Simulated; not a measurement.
**CH4AlBOS: single points with varied inputs**

How do the results and run time of CH4AlBOS respond when the settings are drawn wide?

Program: an electronic-structure code, Gaussian basis. Level of theory: the settings change from run to run. These are calculated values, not measurements.

## (1) The relaxed structure

The structure was relaxed beforehand with PBE0-D4 in a triple-zeta def2 set.

9 atoms, charge 0, spin multiplicity 1.

Atoms are counted from 1 here; the program's logs count them from 0.

Bond lengths: B1–C2 1.550 Å, B1–H6 1.191 Å, B1–H7 1.191 Å, C2–O3 1.268 Å, C2–S4 1.705 Å, O3–Al5 1.885 Å, S4–Al5 2.395 Å, Al5–H8 1.580 Å, Al5–H9 1.580 Å. Angles: C2–B1–H6 118.9°, C2–B1–H7 118.9°, H6–B1–H7 122.1°, B1–C2–O3 128.2°, B1–C2–S4 112.7°, O3–C2–S4 119.1°, C2–O3–Al5 98.2°, C2–S4–Al5 69.9°, O3–Al5–S4 72.8°, O3–Al5–H8 111.4°, O3–Al5–H9 111.4°, S4–Al5–H8 112.2°, S4–Al5–H9 112.2°, H8–Al5–H9 125.1°.

## (2) RPA/6-31G*

Set apart from the defaults: high accuracy.

The input, in.yaml:

```yaml
crystal:
  periodic: [false, false, false]
  atoms:
    - {symbol: B, position_ang: [-0.924973, 0.690334, 1.662976]}
    - {symbol: C, position_ang: [-0.228234, 0.141154, 0.391539]}
    - {symbol: O, position_ang: [-0.563360, -0.855353, -0.317960]}
    - {symbol: S, position_ang: [1.151808, 1.043017, -0.044725]}
    - {symbol: Al, position_ang: [0.818973, -0.751962, -1.595307]}
    - {symbol: H, position_ang: [-1.752829, 1.538561, 1.544829]}
    - {symbol: H, position_ang: [-0.564310, 0.302885, 2.730004]}
    - {symbol: H, position_ang: [0.278132, -0.242838, -2.989605]}
    - {symbol: H, position_ang: [1.873294, -1.911998, -1.398950]}
basis:
  gaussian: {orbitals: "6-31G*"}
hamiltonian: {xc: {name: PBE}}
correlation: {method: rpa}
accuracy: high
```

Run with:

```
> dft run in.yaml --threads 2 --pin off --events-out ev --progress --plain --max-ram 4352MiB
```

The program printed:

```text
Functional definition: PBE
  name "PBE"
  cite "Perdew, Burke & Ernzerhof, Phys. Rev. Lett. 77, 3865 (1996) doi:10.1103/PhysRevLett.77.3865"
  parent pbe
  parameter kappa = 0.804
  parameter beta = 0.06672455060314922
  exchange = pbe_x(kappa = kappa, mu = beta*pi^2/3)
  correlation = pbe_c(beta = beta)
2039 factors; integrals over basis functions are off by at most 3.3e-9 eV
mean field evaluation 1: about -21239.2787 eV, gradient 4.8e1 eV
mean field evaluation 2: about -21239.2611 eV, gradient 4.8e1 eV
mean field evaluation 4: about -21243.1560 eV, gradient 2.0e1 eV
mean field evaluation 8: about -21244.1945 eV, gradient 2.5e-1 eV
mean field evaluation 16: about -21244.1933 eV, gradient 1.7e-5 eV
mean field -21244.19325698 eV, -780.7097023628 hartree, gradient 1.4e-8 eV, S^2 0.000000; 0 other end points of the search recorded, 0 dependent functions left out
13 core orbitals not correlated: weight in the atoms' cores, before any rotation towards them, 1.000 or more for the frozen orbitals, at most 0.000 for the correlated occupied ones
reference -21201.32313407 eV, -779.1342544042 hartree; 13, 13 occupied and 65, 65 virtual orbitals, 2039 factors
Total energy: -21226.17710119 eV, -780.0476208491 hartree
```

Wall time 4.2 s (2 threads of Intel Xeon 6975P-C, shared host); peak memory 0.44 GiB.

## (3) r2SCAN0/cc-pVDZ

Changes to in.yaml since step 2:

```diff
@@ -13,5 +13,4 @@
 basis:
-  gaussian: {orbitals: "6-31G*"}
-hamiltonian: {xc: {name: PBE}}
-correlation: {method: rpa}
-accuracy: high
+  gaussian: {orbitals: cc-pVDZ}
+hamiltonian: {xc: {name: r2SCAN0}}
+output: {forces: true}
```

Same command.

The program printed, shortened:

```text
Functional definition: r2SCAN0
  name "r2SCAN0"
  cite "Bursch, Neugebauer, Ehlert & Grimme, J. Chem. Phys. 156, 134105 (2022) doi:10.1063/5.0086040"
  cite "Furness, Kaplan, Ning, Perdew & Sun, J. Phys. Chem. Lett. 11, 8208 (2020) doi:10.1021/acs.jpclett.0c02405"
  cite "Furness, Kaplan, Ning, Perdew & Sun, J. Phys. Chem. Lett. 11, 9248 (2020) doi:10.1021/acs.jpclett.0c03077"
  parent r2scan
[...]
936 factors; integrals over basis functions are off by at most 8.4e-4 eV
[...]
mean field -21254.18891586 eV, -781.0770360512 hartree, gradient 9.0e-6 eV, S^2 0.000000; 0 other end points of the search recorded, 0 dependent functions left out
[...]
reference -21254.18892675 eV, -781.0770364515 hartree; 26, 26 occupied and 72, 72 virtual orbitals, 936 factors
Total energy: -21254.18892675 eV, -781.0770364515 hartree
Atom 0 at    -0.924973     0.690334     1.662976 Å, force    -0.039502    -0.046190    -0.008205 eV/Å
Atom 1 at    -0.228234     0.141154     0.391539 Å, force    -0.171119    -0.056885     0.111103 eV/Å
Atom 2 at    -0.563360    -0.855353    -0.317960 Å, force    -0.328741    -0.038411     0.289788 eV/Å
Atom 3 at     1.151808     1.043017    -0.044725 Å, force     0.226444     0.234615     0.018773 eV/Å
Atom 4 at     0.818973    -0.751962    -1.595307 Å, force     0.372273    -0.152400    -0.532570 eV/Å
Atom 5 at    -1.752829     1.538561     1.544829 Å, force    -0.098265     0.107567    -0.024682 eV/Å
Atom 6 at    -0.564310     0.302885     2.730004 Å, force     0.053656    -0.051638     0.127787 eV/Å
Atom 7 at     0.278132    -0.242838    -2.989605 Å, force    -0.016027     0.010717     0.000439 eV/Å
Atom 8 at     1.873294    -1.911998    -1.398950 Å, force     0.001280    -0.007375     0.017566 eV/Å
Dipole moment:    -0.206272     0.120234     0.332622 e Å
```

Run time: 2.4 s. Hardware: 2 threads of Intel Xeon 6975P-C, shared host; peak memory 0.44 GiB.

Largest force 0.667 eV/Å, dipole 1.97 D.

## (4) SPW92/def2-TZVPP

Options: atoms shaken by 0.15 Å.

The input, in.yaml:

```yaml
crystal:
  periodic: [false, false, false]
  atoms:
    - {symbol: B, position_ang: [-0.807451, 0.879776, 1.896610]}
    - {symbol: C, position_ang: [-0.312130, 0.084052, 0.307249]}
    - {symbol: O, position_ang: [-0.786716, -0.686369, -0.170947]}
    - {symbol: S, position_ang: [1.192416, 1.134278, 0.129407]}
    - {symbol: Al, position_ang: [0.747581, -0.964961, -1.632823]}
    - {symbol: H, position_ang: [-1.790246, 1.502579, 1.370775]}
    - {symbol: H, position_ang: [-0.754898, 0.276306, 2.925915]}
    - {symbol: H, position_ang: [0.184932, -0.196074, -2.832053]}
    - {symbol: H, position_ang: [2.064394, -1.853515, -1.308280]}
basis:
  gaussian: {orbitals: def2-TZVPP}
hamiltonian: {xc: {name: SPW92}}
```

Same command.

The program printed:

```text
Functional definition: SPW92
  name "SPW92"
  cite "Dirac, Proc. Camb. Phil. Soc. 26, 376 (1930) doi:10.1017/S0305004100016108"
  cite "Slater, Phys. Rev. 81, 385 (1951) doi:10.1103/PhysRev.81.385"
  cite "Perdew & Wang, Phys. Rev. B 45, 13244 (1992) doi:10.1103/PhysRevB.45.13244"
  exchange = slater_x
  correlation = pw_c
1289 factors; their error is unknown
mean field evaluation 1: about -21146.4222 eV, gradient 7.1e1 eV
mean field evaluation 2: about -21069.4500 eV, gradient 1.8e2 eV
mean field evaluation 4: about -21155.6379 eV, gradient 1.8e1 eV
mean field evaluation 8: about -21156.8821 eV, gradient 3.6e-1 eV
mean field evaluation 16: about -21156.8689 eV, gradient 1.2e-4 eV
mean field -21156.86886023 eV, -777.5005899725 hartree, gradient 4.1e-5 eV, S^2 0.000000; 0 other end points of the search recorded, 0 dependent functions left out
reference -21156.86890866 eV, -777.5005917524 hartree; 26, 26 occupied and 207, 207 virtual orbitals, 1289 factors
Total energy: -21156.86890866 eV, -777.5005917524 hartree
```

Wall time 1.4 s (2 threads of Intel Xeon 6975P-C, shared host); peak memory 0.44 GiB.

## (5) SPW92/pcseg-2

The input, in.yaml:

```yaml
crystal:
  periodic: [false, false, false]
  atoms:
    - {symbol: B, position_ang: [-0.924973, 0.690334, 1.662976]}
    - {symbol: C, position_ang: [-0.228234, 0.141154, 0.391539]}
    - {symbol: O, position_ang: [-0.563360, -0.855353, -0.317960]}
    - {symbol: S, position_ang: [1.151808, 1.043017, -0.044725]}
    - {symbol: Al, position_ang: [0.818973, -0.751962, -1.595307]}
    - {symbol: H, position_ang: [-1.752829, 1.538561, 1.544829]}
    - {symbol: H, position_ang: [-0.564310, 0.302885, 2.730004]}
    - {symbol: H, position_ang: [0.278132, -0.242838, -2.989605]}
    - {symbol: H, position_ang: [1.873294, -1.911998, -1.398950]}
basis:
  gaussian: {orbitals: pcseg-2}
hamiltonian: {xc: {name: SPW92}}
output: {forces: true}
```

The command is unchanged.

The program printed, shortened:

```text
Functional definition: SPW92
  name "SPW92"
  cite "Dirac, Proc. Camb. Phil. Soc. 26, 376 (1930) doi:10.1017/S0305004100016108"
  cite "Slater, Phys. Rev. 81, 385 (1951) doi:10.1103/PhysRev.81.385"
  cite "Perdew & Wang, Phys. Rev. B 45, 13244 (1992) doi:10.1103/PhysRevB.45.13244"
[...]
1210 factors; their error is unknown
[...]
mean field -21162.35411585 eV, -777.7021693987 hartree, gradient 4.8e-5 eV, S^2 0.000000; 0 other end points of the search recorded, 0 dependent functions left out
[...]
reference -21162.35417184 eV, -777.7021714563 hartree; 26, 26 occupied and 188, 188 virtual orbitals, 1210 factors
Total energy: -21162.35417184 eV, -777.7021714563 hartree
Atom 0 at    -0.924973     0.690334     1.662976 Å, force     0.368675    -0.162063    -0.538130 eV/Å
Atom 1 at    -0.228234     0.141154     0.391539 Å, force    -0.121285     0.200393     0.331437 eV/Å
Atom 2 at    -0.563360    -0.855353    -0.317960 Å, force     0.047732    -0.215340    -0.273665 eV/Å
Atom 3 at     1.151808     1.043017    -0.044725 Å, force    -0.054636     0.015203     0.070310 eV/Å
Atom 4 at     0.818973    -0.751962    -1.595307 Å, force    -0.169248     0.047002     0.218960 eV/Å
Atom 5 at    -1.752829     1.538561     1.544829 Å, force    -0.166953     0.180988    -0.018244 eV/Å
Atom 6 at    -0.564310     0.302885     2.730004 Å, force     0.075365    -0.071669     0.224099 eV/Å
Atom 7 at     0.278132    -0.242838    -2.989605 Å, force    -0.038261     0.053246    -0.055579 eV/Å
Atom 8 at     1.873294    -1.911998    -1.398950 Å, force     0.058611    -0.047760     0.040812 eV/Å
Dipole moment:    -0.131624     0.112792     0.250127 e Å
```

Run time: 1.9 s. Hardware: 2 threads of Intel Xeon 6975P-C, shared host; peak memory 0.44 GiB.

Largest force 0.672 eV/Å, dipole 1.46 D.

## (6) wB97M-V/STO-3G

This run has density fitting with cc-pVTZ-jkfit, finite nuclei.

Changes to in.yaml since step 5:

```diff
@@ -13,4 +13,3 @@
 basis:
-  gaussian: {orbitals: pcseg-2}
-hamiltonian: {xc: {name: SPW92}}
-output: {forces: true}
+  gaussian: {orbitals: STO-3G, fitting: {mean_field: cc-pVTZ-jkfit}, nuclear_model: gaussian}
+hamiltonian: {xc: {name: wB97M-V}}
```

The command is unchanged.

The program printed, shortened:

```text
Functional definition: wB97M-V
  name "wB97M-V"
  cite "Mardirossian & Head-Gordon, J. Chem. Phys. 144, 214110 (2016) doi:10.1063/1.4952647"
  cite "Becke, J. Chem. Phys. 107, 8554 (1997) doi:10.1063/1.475007"
  cite "Vydrov & Van Voorhis, J. Chem. Phys. 133, 244103 (2010) doi:10.1063/1.3521275"
  # Of w^i u^j: cxij and so on, Table III.
[...]
  gx(w, u) = 1 - cx + cx01*u + cx10*w
  gss(w, u) = css00 + css04*u^4 + css10*w + css20*w^2 + css43*w^4*u^3
  gos(w, u) = cos00 + cos10*w + (cos20 + cos21*u)*w^2 + (cos60 + cos61*u)*w^6
[...]
      + integral(e_c_pw_mod_opposite_spin*gos(b97_w_opposite, b97_u_opposite)) + vv10(b, c)
599 factors; integrals over basis functions are off by at most 8.7e-4 eV
599 factors; integrals over basis functions are off by at most 3.0e-7 eV
[...]
mean field -21010.77778281 eV, -772.1318419015 hartree, gradient 7.2e-5 eV, S^2 0.000000; 0 other end points of the search recorded, 0 dependent functions left out
reference -21010.77781164 eV, -772.1318429610 hartree; 26, 26 occupied and 11, 11 virtual orbitals, 599 factors
Total energy: -21010.77781164 eV, -772.1318429610 hartree
```

Run time: 1.7 s. Hardware: 2 threads of Intel Xeon 6975P-C, shared host; peak memory 0.44 GiB.

## (7) PBEsol/STO-3G

Set apart from the defaults: unrestricted orbitals, high accuracy.

Changes to in.yaml since step 6:

```diff
@@ -13,3 +13,5 @@
 basis:
-  gaussian: {orbitals: STO-3G, fitting: {mean_field: cc-pVTZ-jkfit}, nuclear_model: gaussian}
-hamiltonian: {xc: {name: wB97M-V}}
+  gaussian: {orbitals: STO-3G}
+magnetization: {spin_polarized: true, initial_magnetization: 0}
+hamiltonian: {xc: {name: PBEsol}}
+accuracy: high
```

Launched as before.

The program printed:

```text
Functional definition: PBEsol
  name "PBEsol"
  cite "Perdew et al., Phys. Rev. Lett. 100, 136406 (2008) doi:10.1103/PhysRevLett.100.136406"
  cite "Perdew, Burke & Ernzerhof, Phys. Rev. Lett. 77, 3865 (1996) doi:10.1103/PhysRevLett.77.3865"
  parent pbesol
  exchange = pbesol_x
  correlation = pbesol_c
780 factors; integrals over basis functions are off by at most 2.3e-8 eV
mean field evaluation 1: about -20948.1867 eV, gradient 1.9e1 eV
mean field evaluation 2: about -20945.7464 eV, gradient 2.9e1 eV
mean field evaluation 4: about -20950.3769 eV, gradient 4.3e0 eV
mean field evaluation 8: about -20950.3876 eV, gradient 6.1e-2 eV
mean field evaluation 16: about -20950.3876 eV, gradient 6.7e-7 eV
mean field -20950.38762848 eV, -769.9125446639 hartree, gradient 5.9e-8 eV, S^2 0.000000; 0 other end points of the search recorded, 0 dependent functions left out
reference -20950.38763082 eV, -769.9125447500 hartree; 26, 26 occupied and 11, 11 virtual orbitals, 780 factors
Total energy: -20950.38763082 eV, -769.9125447500 hartree
```

It took 1.6 s on 2 threads of Intel Xeon 6975P-C, shared host; peak memory 0.44 GiB.

⟨S²⟩ 0.000.

## (8) wB97X/cc-pVTZ

Set apart from the defaults: multiplicity 3, restricted open-shell orbitals.

Changes to in.yaml since step 7:

```diff
@@ -13,5 +13,4 @@
 basis:
-  gaussian: {orbitals: STO-3G}
-magnetization: {spin_polarized: true, initial_magnetization: 0}
-hamiltonian: {xc: {name: PBEsol}}
-accuracy: high
+  gaussian: {orbitals: cc-pVTZ}
+magnetization: {spin_polarized: false, initial_magnetization: 2}
+hamiltonian: {xc: {name: wB97X}}
```

Launched as before.

The program printed, shortened:

```text
Functional definition: wB97X
  name "wB97X"
  cite "Chai & Head-Gordon, J. Chem. Phys. 128, 084106 (2008) doi:10.1063/1.2834918"
  cite "Becke, J. Chem. Phys. 107, 8554 (1997) doi:10.1063/1.475007"
[...]
  # The coefficients of nought are those of the uniform gas.
[...]
      + exact_x_lr(omega)
[...]
      + integral(e_c_pw_opposite_spin*poly(b97_u_opposite, 1, cos1, cos2, cos3, cos4))
1331 factors; their error is unknown
297 factors; integrals over basis functions are off by at most 1.5e-5 eV
[...]
mean field -21255.10409695 eV, -781.1106683359 hartree, gradient 3.1e-5 eV, S^2 2.000000; 6 other end points of the search recorded, 0 dependent functions left out
reference -21255.10405613 eV, -781.1106668359 hartree; 27, 25 occupied and 187, 189 virtual orbitals, 1331 factors
Total energy: -21255.10405613 eV, -781.1106668359 hartree
```

It took 36 s on 2 threads of Intel Xeon 6975P-C, shared host; peak memory 1.2 GiB.

## (9) wB97X/def2-SVPD

Options: high accuracy, the search for lower states set to light.

Changes to in.yaml since step 8:

```diff
@@ -13,4 +13,6 @@
 basis:
-  gaussian: {orbitals: cc-pVTZ}
-magnetization: {spin_polarized: false, initial_magnetization: 2}
+  gaussian: {orbitals: def2-SVPD}
 hamiltonian: {xc: {name: wB97X}}
+accuracy: high
+scf: {lower_state_search: light}
+output: {forces: true}
```

Same command.

The program printed, shortened:

```text
Functional definition: wB97X
  name "wB97X"
  cite "Chai & Head-Gordon, J. Chem. Phys. 128, 084106 (2008) doi:10.1063/1.2834918"
  cite "Becke, J. Chem. Phys. 107, 8554 (1997) doi:10.1063/1.475007"
[...]
  # The coefficients of nought are those of the uniform gas.
[...]
      + exact_x_lr(omega)
[...]
      + integral(e_c_pw_opposite_spin*poly(b97_u_opposite, 1, cos1, cos2, cos3, cos4))
2887 factors; integrals over basis functions are off by at most 3.8e-9 eV
634 factors; integrals over basis functions are off by at most 1.8e-9 eV
[...]
mean field -21249.11055176 eV, -780.8904096127 hartree, gradient 3.1e-8 eV, S^2 0.000000; 0 other end points of the search recorded, 0 dependent functions left out
[...]
reference -21249.11054682 eV, -780.8904094311 hartree; 26, 26 occupied and 120, 120 virtual orbitals, 2887 factors
Total energy: -21249.11054682 eV, -780.8904094311 hartree
Atom 0 at    -0.924973     0.690334     1.662976 Å, force    -0.193030     0.002820     0.196594 eV/Å
Atom 1 at    -0.228234     0.141154     0.391539 Å, force     0.021056    -0.013741    -0.036396 eV/Å
Atom 2 at    -0.563360    -0.855353    -0.317960 Å, force    -0.120205     0.048860     0.172718 eV/Å
Atom 3 at     1.151808     1.043017    -0.044725 Å, force     0.117603     0.017385    -0.100074 eV/Å
Atom 4 at     0.818973    -0.751962    -1.595307 Å, force     0.296739    -0.149295    -0.453327 eV/Å
Atom 5 at    -1.752829     1.538561     1.544829 Å, force    -0.175373     0.168351    -0.034174 eV/Å
Atom 6 at    -0.564310     0.302885     2.730004 Å, force     0.073891    -0.092286     0.215495 eV/Å
Atom 7 at     0.278132    -0.242838    -2.989605 Å, force     0.003946    -0.005932     0.033869 eV/Å
Atom 8 at     1.873294    -1.911998    -1.398950 Å, force    -0.024628     0.023838     0.005297 eV/Å
Dipole moment:    -0.207194     0.126041     0.339701 e Å
```

It took 22 s on 2 threads of Intel Xeon 6975P-C, shared host; peak memory 1.1 GiB.

Largest force 0.562 eV/Å, dipole 2.00 D.

## (10) B97/pcseg-2

Options: a grid of angular degree 11, a point charge of 1.00 e beside it.

Changes to in.yaml since step 9:

```diff
@@ -13,6 +13,3 @@
 basis:
-  gaussian: {orbitals: def2-SVPD}
-hamiltonian: {xc: {name: wB97X}}
-accuracy: high
-scf: {lower_state_search: light}
-output: {forces: true}
+  gaussian: {orbitals: pcseg-2, final_grid: {core_spheres: 5, valence_spheres: 4, degree: 11}, point_charges: [{charge: 1.00, position_ang: [6.406, -1.000, 0.210]}]}
+hamiltonian: {xc: {name: B97}}
```

Same command.

The program printed, shortened:

```text
Functional definition: B97
  name "B97"
  cite "Becke, J. Chem. Phys. 107, 8554 (1997) doi:10.1063/1.475007"
[...]
      + integral(e_c_pw_opposite_spin*poly(b97_u_opposite, cos0, cos1, cos2))
1230 factors; their error is unknown
[...]
mean field -21257.28988202 eV, -781.1909944558 hartree, gradient 3.2e-5 eV, S^2 0.000000; 0 other end points of the search recorded, 0 dependent functions left out
reference -21257.28993915 eV, -781.1909965552 hartree; 26, 26 occupied and 188, 188 virtual orbitals, 1230 factors
Total energy: -21257.28993915 eV, -781.1909965552 hartree
```

It took 2 s on 2 threads of Intel Xeon 6975P-C, shared host; peak memory 0.44 GiB.

## (11) All runs side by side

| level | charge | multiplicity | geometry | functions | energy (eV) | time |
| --- | --- | --- | --- | --- | --- | --- |
| RPA/6-31G* | 0 | 1 | relaxed | 91 | -21226.177 | 4.2 s |
| r2SCAN0/cc-pVDZ | 0 | 1 | relaxed | 98 | -21254.189 | 2.4 s |
| SPW92/def2-TZVPP | 0 | 1 | shaken | 233 | -21156.869 | 1.4 s |
| SPW92/pcseg-2 | 0 | 1 | relaxed | 214 | -21162.354 | 1.9 s |
| wB97M-V/STO-3G | 0 | 1 | relaxed | 37 | -21010.778 | 1.7 s |
| PBEsol/STO-3G | 0 | 1 | relaxed | 37 | -20950.388 | 1.6 s |
| wB97X/cc-pVTZ | 0 | 3 | relaxed | 214 | -21255.104 | 36 s |
| wB97X/def2-SVPD | 0 | 1 | relaxed | 146 | -21249.111 | 22 s |
| B97/pcseg-2 | 0 | 1 | relaxed, point charge | 214 | -21257.290 | 2 s |

## (12) What came out

| quantity | value |
| --- | --- |
| runs | 9 |
| quickest | SPW92/def2-TZVPP, 1.4 s |
| slowest | wB97X/cc-pVTZ, 36 s |
| spread of total energies, same state and geometry | 303.8 eV |
| dipole, same state and geometry | 1.46 to 2.00 D |

In words: wB97X/cc-pVTZ took 25 times as long as SPW92/def2-TZVPP. The jobs differ in tasks and options as well as level. Total energies at one charge and spin differ by 304 eV between levels, so only differences within one level mean anything. At the PBE0-D4/def2-TZVP geometry and in the same state, runs without warnings or point charges leave forces up to 0.67 eV/Å (SPW92/pcseg-2). At that geometry and state the dipole changes by 37 % between the lowest and highest value.
